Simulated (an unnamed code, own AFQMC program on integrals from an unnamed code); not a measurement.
# TiO2+ (doublet): quantum Monte Carlo beside coupled cluster as a vertical ion, def2-TZVP

How near does AFQMC come to the top of the ladder for TiO2+ (doublet)?

Method: def2-TZVP, frozen cores; program: unnamed code, Gaussian basis, and an in-house AFQMC program on its integrals; all values are calculated.

To be run: PBE (unrestricted); r2SCAN (unrestricted); CCSD(T) on UHF; PBE0 (unrestricted); B3LYP (unrestricted); CCSD(T) on UHF; wB97M-V (unrestricted); B2PLYP (unrestricted); CCSD(T) on UHF; Phaseless AFQMC, CISD trial on UHF; CCSD(T) on ROHF; Phaseless AFQMC, CISD trial on ROHF.

### 1 The geometry

The geometry is that of the parent species, a PBE0/def2-SVP stationary point (not a proven minimum); the ion is not relaxed.

3 atoms, charge 1, spin multiplicity 2.

Atoms are counted from 1 here; the program's logs count them from 0.

Bond lengths: O1–Ti2 1.615 Å, Ti2–O3 1.615 Å. Angles: O1–Ti2–O3 110.3°.

Geometry (Å):

```csv
atom,x (Å),y (Å),z (Å)
O1,0.90415,0.92047,0.43272
Ti2,0.13656,-0.49763,0.33547
O3,-1.04072,-0.42285,-0.76819
```

### 2 PBE (unrestricted)

Input file in.yaml:

```yaml
crystal:
  periodic: [false, false, false]
  atoms:
    - {symbol: O, position_ang: [0.904148, 0.920467, 0.432723]}
    - {symbol: Ti, position_ang: [0.136562, -0.497629, 0.335465]}
    - {symbol: O, position_ang: [-1.040720, -0.422848, -0.768188]}
basis:
  gaussian: {orbitals: def2-TZVP}
total_charge: 1
magnetization: {spin_polarized: true, initial_magnetization: 1}
hamiltonian: {xc: {name: PBE}}
output: {orbitals: {seedname: orbitals}}
```

The run is started by

```bash
$ dft run in.yaml --threads 1 --pin off --events-out ev --progress --plain --max-ram 5632MiB --backend cpu
```

Output:

```text
Functional definition: PBE
  name "PBE"
  cite "Perdew, Burke & Ernzerhof, Phys. Rev. Lett. 77, 3865 (1996) doi:10.1103/PhysRevLett.77.3865"
  parent pbe
  parameter kappa = 0.804
  parameter beta = 0.06672455060314922
  exchange = pbe_x(kappa = kappa, mu = beta*pi^2/3)
  correlation = pbe_c(beta = beta)
715 factors; their error is unknown
mean field evaluation 1: about -27165.2332 eV, gradient 9.2e1 eV
mean field evaluation 2: about -26580.1237 eV, gradient 3.8e2 eV
mean field evaluation 4: about -27191.6678 eV, gradient 2.2e1 eV
mean field evaluation 8: about -27192.9550 eV, gradient 2.6e-1 eV
mean field evaluation 16: about -27192.9535 eV, gradient 9.0e-4 eV
mean field evaluation 32: about -27191.5480 eV, gradient 2.7e-5 eV
mean field -27192.95351752 eV, -999.3226097230 hartree, gradient 1.9e-5 eV, S^2 0.767941; 6 other end points of the search recorded, 0 dependent functions left out
reference -27192.95355046 eV, -999.3226109335 hartree; 19, 18 occupied and 88, 89 virtual orbitals, 715 factors
Total energy: -27192.95355046 eV, -999.3226109335 hartree
```

It took 9 s on 1 thread of AMD EPYC 7R13 (Zen 3), shared host; peak memory 1.7 GiB.

From the report: ⟨S²⟩ of the determinant 0.768 (pure doublet: 0.75).

### 3 r2SCAN (unrestricted)

Changes to in.yaml since step 2:

```diff
@@ -10,3 +10,2 @@
 magnetization: {spin_polarized: true, initial_magnetization: 1}
-hamiltonian: {xc: {name: PBE}}
-output: {orbitals: {seedname: orbitals}}
+hamiltonian: {xc: {name: r2SCAN}}
```

Same command.

Output:

```text
Functional definition: r2SCAN
  name "r2SCAN"
  cite "Furness, Kaplan, Ning, Perdew & Sun, J. Phys. Chem. Lett. 11, 8208 (2020) doi:10.1021/acs.jpclett.0c02405"
  cite "Furness, Kaplan, Ning, Perdew & Sun, J. Phys. Chem. Lett. 11, 9248 (2020) doi:10.1021/acs.jpclett.0c03077"
  parent r2scan
  parameter k0 = 0.174
  parameter k1 = 0.065
  parameter a1 = 4.9479
  exchange = r2scan_x(k0 = k0, k1 = k1, a1 = a1)
  correlation = r2scan_c
715 factors; their error is unknown
mean field evaluation 1: about -27174.7264 eV, gradient 8.7e1 eV
mean field evaluation 2: about -26610.8498 eV, gradient 3.8e2 eV
mean field evaluation 4: about -27197.7512 eV, gradient 2.8e1 eV
mean field evaluation 8: about -27199.9545 eV, gradient 1.3e-1 eV
mean field evaluation 16: about -27199.9500 eV, gradient 2.0e-3 eV
mean field -27199.94998006 eV, -999.5797249790 hartree, gradient 2.5e-5 eV, S^2 0.790999; 1 other end points of the search recorded, 0 dependent functions left out
reference -27199.94998959 eV, -999.5797253293 hartree; 19, 18 occupied and 88, 89 virtual orbitals, 715 factors
Total energy: -27199.94998959 eV, -999.5797253293 hartree
```

It took 6.5 s on 1 thread of AMD EPYC 7R13 (Zen 3), shared host; peak memory 1.7 GiB.

From the report: ⟨S²⟩ of the determinant 0.791 (pure doublet: 0.75).

### 4 CCSD(T) on UHF

Changes to in.yaml since step 3:

```diff
@@ -10,2 +10,2 @@
 magnetization: {spin_polarized: true, initial_magnetization: 1}
-hamiltonian: {xc: {name: r2SCAN}}
+correlation: {method: ccsd_t, electrons: outside_noble_gas, hamiltonian_folder: ham}
```

The run is started by

```bash
$ dft run in.yaml --threads 1 --pin off --events-out ev --progress --plain --max-ram 16896MiB --backend cuda --devices 0, --max-vram 18GiB
```

Output, cut to the lines that bear on the results:

```text
Functional definition: HF
  name "HF"
  cite "Fock, Z. Phys. 61, 126 (1930) doi:10.1007/BF01340294"
  parent pbe
[...]
816 factors; integrals over basis functions are off by at most 6.8e-4 eV
[...]
mean field -27153.85498236 eV, -997.8857650578 hartree, gradient 9.8e-6 eV, S^2 1.285304; 35 other end points of the search recorded, 0 dependent functions left out
determinant -27153.85498236 eV, -997.8857650578 hartree, with singles and doubles -27169.20738112 eV, -998.4499553059 hartree
determinant -27153.31658528 eV, -997.8659793299 hartree, with singles and doubles -27168.44485027 eV, -998.4219328141 hartree
determinant -27153.13677334 eV, -997.8593713631 hartree, with singles and doubles -27168.39746985 eV, -998.4201916159 hartree
determinant -27153.03512981 eV, -997.8556360324 hartree, with singles and doubles -27167.83106610 eV, -998.3993766619 hartree
[...]
determinant -27153.85498236 eV, -997.8857650578 hartree, with singles and doubles -27169.27743313 eV, -998.4525296697 hartree
determinant -27153.01816176 eV, -997.8550124678 hartree, with singles and doubles -27168.93932989 eV, -998.4401046051 hartree
determinant -27152.98935187 eV, -997.8539537239 hartree, with singles and doubles -27168.93412476 eV, -998.4399133198 hartree
11 core orbitals not correlated: weight in the atoms' cores, before any rotation towards them, 0.954 or more for the frozen orbitals, at most 0.038 for the correlated occupied ones
reference -27153.85498236 eV, -997.8857650578 hartree; 8, 7 occupied and 88, 89 virtual orbitals, 816 factors
second order -14.24150000 eV of doubles, -0.00000000 eV of singles
cycle   1  -15.42246111 eV  change   -1.0e-5 eV  update   3.2e-6
cycle   2  -15.42245852 eV  change    2.6e-6 eV  update   2.4e-6
perturbative correction -1.11011751 eV, -0.0407960660 hartree
Total energy: -27170.38755839 eV, -998.4933260207 hartree
```

It took 21 s on 1 × NVIDIA H100 80GB HBM3 with 1 thread of AMD EPYC 7R13 (Zen 3), shared host; peak host memory 1.7 GiB.

From the report: ⟨S²⟩ of the determinant 1.285 (pure doublet: 0.75); correlation -16.5326 eV; T1 0.092; largest double amplitude 0.06. The determinant is far from a pure spin state, so its energy mixes those of several spin states (harmless only where they are near-degenerate, as at dissociation).

This run also writes the integrals to the folder ham.

### 5 PBE0 (unrestricted)

Changes to in.yaml since step 4:

```diff
@@ -10,2 +10,3 @@
 magnetization: {spin_polarized: true, initial_magnetization: 1}
-correlation: {method: ccsd_t, electrons: outside_noble_gas, hamiltonian_folder: ham}
+hamiltonian: {xc: {name: PBE0}}
+output: {orbitals: {seedname: orbitals}}
```

The run is started by

```bash
$ dft run in.yaml --threads 1 --pin off --events-out ev --progress --plain --max-ram 5632MiB --backend cpu
```

Output:

```text
Functional definition: PBE0
  name "PBE0"
  cite "Adamo & Barone, J. Chem. Phys. 110, 6158 (1999) doi:10.1063/1.478522"
  cite "Perdew, Burke & Ernzerhof, Phys. Rev. Lett. 77, 3865 (1996) doi:10.1103/PhysRevLett.77.3865"
  parent pbe
  parameter a = 0.25
  parameter kappa = 0.804
  parameter beta = 0.06672455060314922
  exchange = (1 - a)*pbe_x(kappa = kappa, mu = beta*pi^2/3) + a*exact_x
  correlation = pbe_c(beta = beta)
768 factors; their error is unknown
mean field evaluation 1: about -27167.2504 eV, gradient 8.5e1 eV
mean field evaluation 2: about -26658.6149 eV, gradient 3.7e2 eV
mean field evaluation 4: about -27190.9659 eV, gradient 2.0e1 eV
mean field evaluation 8: about -27192.1288 eV, gradient 1.7e-1 eV
mean field evaluation 16: about -27192.2650 eV, gradient 2.6e-3 eV
mean field evaluation 32: about -27191.3428 eV, gradient 5.7e0 eV
mean field -27192.26501981 eV, -999.2973078987 hartree, gradient 1.3e-5 eV, S^2 0.816608; 4 other end points of the search recorded, 0 dependent functions left out
reference -27192.26504368 eV, -999.2973087761 hartree; 19, 18 occupied and 88, 89 virtual orbitals, 768 factors
Total energy: -27192.26504368 eV, -999.2973087761 hartree
```

Wall time 5.5 s (1 thread of AMD EPYC 7R13 (Zen 3), shared host); peak memory 1.7 GiB.

From the report: ⟨S²⟩ of the determinant 0.817 (pure doublet: 0.75).

### 6 B3LYP (unrestricted)

Changes to in.yaml since step 5:

```diff
@@ -10,3 +10,2 @@
 magnetization: {spin_polarized: true, initial_magnetization: 1}
-hamiltonian: {xc: {name: PBE0}}
-output: {orbitals: {seedname: orbitals}}
+hamiltonian: {xc: {name: B3LYP}}
```

The command is unchanged.

Output, cut to the lines that bear on the results:

```text
Functional definition: B3LYP
  name "B3LYP"
  cite "Stephens, Devlin, Chabalowski & Frisch, J. Phys. Chem. 98, 11623 (1994) doi:10.1021/j100096a001"
  cite "Becke, Phys. Rev. A 38, 3098 (1988) doi:10.1103/PhysRevA.38.3098"
  cite "Lee, Yang & Parr, Phys. Rev. B 37, 785 (1988) doi:10.1103/PhysRevB.37.785"
  cite "Vosko, Wilk & Nusair, Can. J. Phys. 58, 1200 (1980) doi:10.1139/p80-159"
[...]
765 factors; their error is unknown
[...]
mean field -27202.53397646 eV, -999.6746850953 hartree, gradient 1.6e-5 eV, S^2 0.800727; 2 other end points of the search recorded, 0 dependent functions left out
reference -27202.53416174 eV, -999.6746919040 hartree; 19, 18 occupied and 88, 89 virtual orbitals, 765 factors
Total energy: -27202.53416174 eV, -999.6746919040 hartree
```

It took 4.8 s on 1 thread of AMD EPYC 7R13 (Zen 3), shared host; peak memory 1.7 GiB.

From the report: ⟨S²⟩ of the determinant 0.801 (pure doublet: 0.75).

### 7 CCSD(T) on UHF

Changes to in.yaml since step 6:

```diff
@@ -7,5 +7,5 @@
 basis:
-  gaussian: {orbitals: def2-TZVP}
+  gaussian: {orbitals: def2-TZVPP}
 total_charge: 1
 magnetization: {spin_polarized: true, initial_magnetization: 1}
-hamiltonian: {xc: {name: B3LYP}}
+correlation: {method: ccsd_t, electrons: outside_noble_gas}
```

The run is started by

```bash
$ dft run in.yaml --threads 1 --pin off --events-out ev --progress --plain --max-ram 16896MiB --backend cuda --devices 0, --max-vram 18GiB
```

Output, cut to the lines that bear on the results:

```text
Functional definition: HF
  name "HF"
  cite "Fock, Z. Phys. 61, 126 (1930) doi:10.1007/BF01340294"
  parent pbe
[...]
858 factors; integrals over basis functions are off by at most 6.9e-4 eV
[...]
mean field -27153.97239855 eV, -997.8900800231 hartree, gradient 2.3e-6 eV, S^2 1.287161; 32 other end points of the search recorded, 0 dependent functions left out
determinant -27153.97239855 eV, -997.8900800231 hartree, with singles and doubles -27169.46853574 eV, -998.4595525612 hartree
determinant -27153.44119711 eV, -997.8705587304 hartree, with singles and doubles -27168.69592679 eV, -998.4311597061 hartree
determinant -27153.26802987 eV, -997.8641949516 hartree, with singles and doubles -27168.64980237 eV, -998.4294646650 hartree
determinant -27153.15816586 eV, -997.8601575238 hartree, with singles and doubles -27168.08713220 eV, -998.4087869174 hartree
[...]
determinant -27150.52390413 eV, -997.7633501906 hartree, with singles and doubles -27163.33890874 eV, -998.2342929239 hartree
determinant -27153.97239855 eV, -997.8900800231 hartree, with singles and doubles -27169.51955363 eV, -998.4614274340 hartree
determinant -27153.13853411 eV, -997.8594360703 hartree, with singles and doubles -27169.18386089 eV, -998.4490909535 hartree
11 core orbitals not correlated: weight in the atoms' cores, before any rotation towards them, 0.954 or more for the frozen orbitals, at most 0.039 for the correlated occupied ones
reference -27153.97239855 eV, -997.8900800231 hartree; 8, 7 occupied and 107, 108 virtual orbitals, 858 factors
second order -14.37344071 eV of doubles, -0.00000000 eV of singles
cycle   1  -15.54716556 eV  change   -1.0e-5 eV  update   3.3e-6
cycle   2  -15.54716277 eV  change    2.8e-6 eV  update   2.6e-6
perturbative correction -1.13277249 eV, -0.0416286213 hartree
Total energy: -27170.65233381 eV, -998.5030563380 hartree
```

Run time: 16 s. Hardware: 1 × NVIDIA H100 80GB HBM3 with 1 thread of AMD EPYC 7R13 (Zen 3), shared host; peak host memory 1.7 GiB.

From the report: ⟨S²⟩ of the determinant 1.287 (pure doublet: 0.75); correlation -16.6799 eV; T1 0.092; largest double amplitude 0.06. The determinant is far from a pure spin state, so its energy mixes those of several spin states (harmless only where they are near-degenerate, as at dissociation).

### 8 wB97M-V (unrestricted)

Changes to in.yaml since step 7:

```diff
@@ -7,5 +7,6 @@
 basis:
-  gaussian: {orbitals: def2-TZVPP}
+  gaussian: {orbitals: def2-TZVP}
 total_charge: 1
 magnetization: {spin_polarized: true, initial_magnetization: 1}
-correlation: {method: ccsd_t, electrons: outside_noble_gas}
+hamiltonian: {xc: {name: wB97M-V}}
+output: {orbitals: {seedname: orbitals}}
```

The run is started by

```bash
$ dft run in.yaml --threads 1 --pin off --events-out ev --progress --plain --max-ram 5632MiB --backend cpu
```

Output, cut to the lines that bear on the results:

```text
Functional definition: wB97M-V
  name "wB97M-V"
  cite "Mardirossian & Head-Gordon, J. Chem. Phys. 144, 214110 (2016) doi:10.1063/1.4952647"
  cite "Becke, J. Chem. Phys. 107, 8554 (1997) doi:10.1063/1.475007"
  cite "Vydrov & Van Voorhis, J. Chem. Phys. 133, 244103 (2010) doi:10.1063/1.3521275"
  # Of w^i u^j: cxij and so on, Table III.
[...]
  gx(w, u) = 1 - cx + cx01*u + cx10*w
  gss(w, u) = css00 + css04*u^4 + css10*w + css20*w^2 + css43*w^4*u^3
  gos(w, u) = cos00 + cos10*w + (cos20 + cos21*u)*w^2 + (cos60 + cos61*u)*w^6
[...]
      + integral(e_c_pw_mod_opposite_spin*gos(b97_w_opposite, b97_u_opposite)) + vv10(b, c)
753 factors; their error is unknown
145 factors; integrals over basis functions are off by at most 9.2e-5 eV
[...]
mean field -27199.20390222 eV, -999.5523071239 hartree, gradient 2.3e-5 eV, S^2 0.825727; 3 other end points of the search recorded, 0 dependent functions left out
reference -27199.20394365 eV, -999.5523086467 hartree; 19, 18 occupied and 88, 89 virtual orbitals, 753 factors
Total energy: -27199.20394365 eV, -999.5523086467 hartree
```

Run time: 34 s. Hardware: 1 thread of AMD EPYC 7R13 (Zen 3), shared host; peak memory 1.7 GiB.

From the report: ⟨S²⟩ of the determinant 0.826 (pure doublet: 0.75).

### 9 B2PLYP (unrestricted)

Changes to in.yaml since step 8:

```diff
@@ -10,3 +10,3 @@
 magnetization: {spin_polarized: true, initial_magnetization: 1}
-hamiltonian: {xc: {name: wB97M-V}}
-output: {orbitals: {seedname: orbitals}}
+hamiltonian: {xc: {name: B2PLYP}}
+correlation: {electrons: outside_noble_gas}
```

Launched as before.

Output, cut to the lines that bear on the results:

```text
Functional definition: B2PLYP
  name "B2PLYP"
  cite "Grimme, J. Chem. Phys. 124, 034108 (2006) doi:10.1063/1.2148954"
  cite "Becke, Phys. Rev. A 38, 3098 (1988) doi:10.1103/PhysRevA.38.3098"
  cite "Lee, Yang & Parr, Phys. Rev. B 37, 785 (1988) doi:10.1103/PhysRevB.37.785"
[...]
816 factors; integrals over basis functions are off by at most 6.8e-4 eV
[...]
mean field -27187.05139012 eV, -999.1057105418 hartree, gradient 1.8e-6 eV, S^2 0.932941; 6 other end points of the search recorded, 0 dependent functions left out
11 core orbitals not correlated: weight in the atoms' cores, before any rotation towards them, 0.968 or more for the frozen orbitals, at most 0.026 for the correlated occupied ones
reference -27187.05150741 eV, -999.1057148520 hartree; 8, 7 occupied and 88, 89 virtual orbitals, 816 factors
second order -22.10851390 eV of doubles, -0.00000000 eV of singles
Total energy: -27193.02080616 eV, -999.3250825350 hartree
```

Wall time 12 s (1 thread of AMD EPYC 7R13 (Zen 3), shared host); peak memory 1.7 GiB.

From the report: ⟨S²⟩ of the determinant 0.933 (pure doublet: 0.75).

### 10 CCSD(T) on UHF

Changes to in.yaml since step 9:

```diff
@@ -7,6 +7,5 @@
 basis:
-  gaussian: {orbitals: def2-TZVP}
+  gaussian: {orbitals: "def2-QZVPP.json"}
 total_charge: 1
 magnetization: {spin_polarized: true, initial_magnetization: 1}
-hamiltonian: {xc: {name: B2PLYP}}
-correlation: {electrons: outside_noble_gas}
+correlation: {method: ccsd_t, electrons: outside_noble_gas}
```

The run is started by

```bash
$ dft run in.yaml --threads 1 --pin off --events-out ev --progress --plain --max-ram 16896MiB --backend cuda --devices 0, --max-vram 18GiB
```

Output, cut to the lines that bear on the results:

```text
Functional definition: HF
  name "HF"
  cite "Fock, Z. Phys. 61, 126 (1930) doi:10.1007/BF01340294"
  parent pbe
[...]
1369 factors; integrals over basis functions are off by at most 5.4e-4 eV
[...]
mean field -27154.57033793 eV, -997.9120538901 hartree, gradient 1.8e-6 eV, S^2 1.290783; 32 other end points of the search recorded, 0 dependent functions left out
determinant -27154.57033793 eV, -997.9120538901 hartree, with singles and doubles -27171.04310506 eV, -998.5174169164 hartree
determinant -27154.04802676 eV, -997.8928593087 hartree, with singles and doubles -27170.26867666 eV, -998.4889571978 hartree
determinant -27153.87657319 eV, -997.8865585062 hartree, with singles and doubles -27170.21105333 eV, -998.4868395795 hartree
determinant -27153.76543604 eV, -997.8824742913 hartree, with singles and doubles -27169.67178850 eV, -998.4670219623 hartree
[...]
determinant -27151.66447257 eV, -997.8052653078 hartree, with singles and doubles -27165.44494569 eV, -998.3116883540 hartree
determinant -27151.14602074 eV, -997.7862125544 hartree, with singles and doubles -27164.96997465 eV, -998.2942334903 hartree
determinant -27154.57033793 eV, -997.9120538901 hartree, with singles and doubles -27170.97780825 eV, -998.5150173028 hartree
determinant -27153.73371700 eV, -997.8813086379 hartree, with singles and doubles -27170.64666274 eV, -998.5028479300 hartree
11 core orbitals not correlated: weight in the atoms' cores, before any rotation towards them, 0.954 or more for the frozen orbitals, at most 0.039 for the correlated occupied ones
reference -27154.57033793 eV, -997.9120538901 hartree; 8, 7 occupied and 188, 189 virtual orbitals, 1369 factors
second order -15.35755868 eV of doubles, -0.00000000 eV of singles
cycle   1  -16.40748074 eV  change   -1.0e-5 eV  update   3.3e-6
perturbative correction -1.21354215 eV, -0.0445968516 hartree
Total energy: -27172.19136083 eV, -998.5596145376 hartree
```

Wall time 36 s (1 × NVIDIA H100 80GB HBM3 with 1 thread of AMD EPYC 7R13 (Zen 3), shared host); peak host memory 1.7 GiB.

From the report: ⟨S²⟩ of the determinant 1.291 (pure doublet: 0.75); correlation -17.6210 eV; T1 0.092; largest double amplitude 0.07. The determinant is far from a pure spin state, so its energy mixes those of several spin states (harmless only where they are near-degenerate, as at dissociation).

### 11 Phaseless AFQMC, CISD trial on UHF

It reads the integrals that the CCSD(T) run on this determinant wrote.

The run is started by

```bash
$ afqmc ham --method phaseless --trial cisd --walkers 1000 --populations 20 --least-time 60 --time-step 0.005 --steps-per-block 50 --equilibration-blocks 40 --max-blocks 4000 --target-error 0.00023 --factor-cut 1e-05 --start spin_pure --seed 4212 --release-times 0.24,0.6,1.2,1.8,2.6 --release-step 0.04 --release-every 4 --taylor-order 6
```

Output:

```text
orbitals 96  electrons 8 7  factors 760 of 816
reference energy -997.88576506 Eh
CCSD correlation -0.56676550 Eh in 21 cycles, weight of the determinant in the CISD state 0.6446
energy of the start -998.368942 Eh
 block  time / (1/Eh)  mean weight  energy / Eh
     1     0.250  1.0012  -998.425254
     2     0.500  1.0002  -998.451956
     3     0.750  1.0008  -998.469580
     4     1.000  0.9987  -998.477591
     5     1.250  0.9992  -998.483135
     6     1.500  0.9993  -998.489656
     7     1.750  1.0007  -998.487314
     8     2.000  1.0018  -998.497525
     9     2.250  1.0003  -998.506194
    10     2.500  0.9995  -998.496299
    13     3.250  1.0006  -998.499268
    25     6.250  0.9998  -998.493755
    37     9.250  1.0005  -998.494433
    49    12.250  0.9993  -998.486731
    61    15.250  1.0011  -998.499720
    73    18.250  1.0006  -998.497552
    85    21.250  0.9999  -998.502616
    97    24.250  0.9998  -998.491161
   109    27.250  0.9997  -998.491635
   121    30.250  0.9998  -998.490582
   133    33.250  1.0002  -998.500508
   145    36.250  1.0000  -998.492619
   157    39.250  0.9996  -998.499089
   169    42.250  0.9996  -998.486183
   181    45.250  0.9987  -998.496505
   193    48.250  0.9985  -998.501296
   205    51.250  1.0003  -998.508350
   217    54.250  1.0003  -998.507692
   229    57.250  1.0019  -998.498704
   241    60.250  0.9993  -998.489868
   253    63.250  0.9996  -998.501774
   265    66.250  1.0008  -998.502216
   277    69.250  1.0013  -998.493449
   289    72.250  1.0001  -998.513778
   301    75.250  0.9992  -998.501038
   313    78.250  0.9989  -998.500542
   325    81.250  0.9995  -998.499118
   337    84.250  0.9969  -998.488642
   349    87.250  0.9993  -998.514483
   361    90.250  0.9998  -998.501197
   373    93.250  1.0001  -998.501815
   385    96.250  1.0016  -998.510580
   397    99.250  0.9996  -998.491925
   409   102.250  0.9993  -998.492684
   421   105.250  1.0008  -998.490312
   433   108.250  1.0017  -998.507874
   445   111.250  0.9999  -998.496554
   457   114.250  1.0009  -998.491550
   469   117.250  1.0007  -998.504239
   481   120.250  1.0009  -998.495933
error from the spread of 20 populations
released: time / (1/Eh)  energy / Eh  error  mean overlap
  0.24  -998.497698  0.000606  0.9944
  0.60  -998.498311  0.001037  0.9861
  1.20  -998.498156  0.001291  0.9791
  1.80  -998.501361  0.001866  0.9627
  2.60  -998.491634  0.003654  0.9657
energy -998.496638 +/- 0.000419 Eh
```

Energy -27170.4777 ± 0.0114 eV. Caveats: constraint bias not in the error; error above the target.

(Continued in part 2 of 2.)
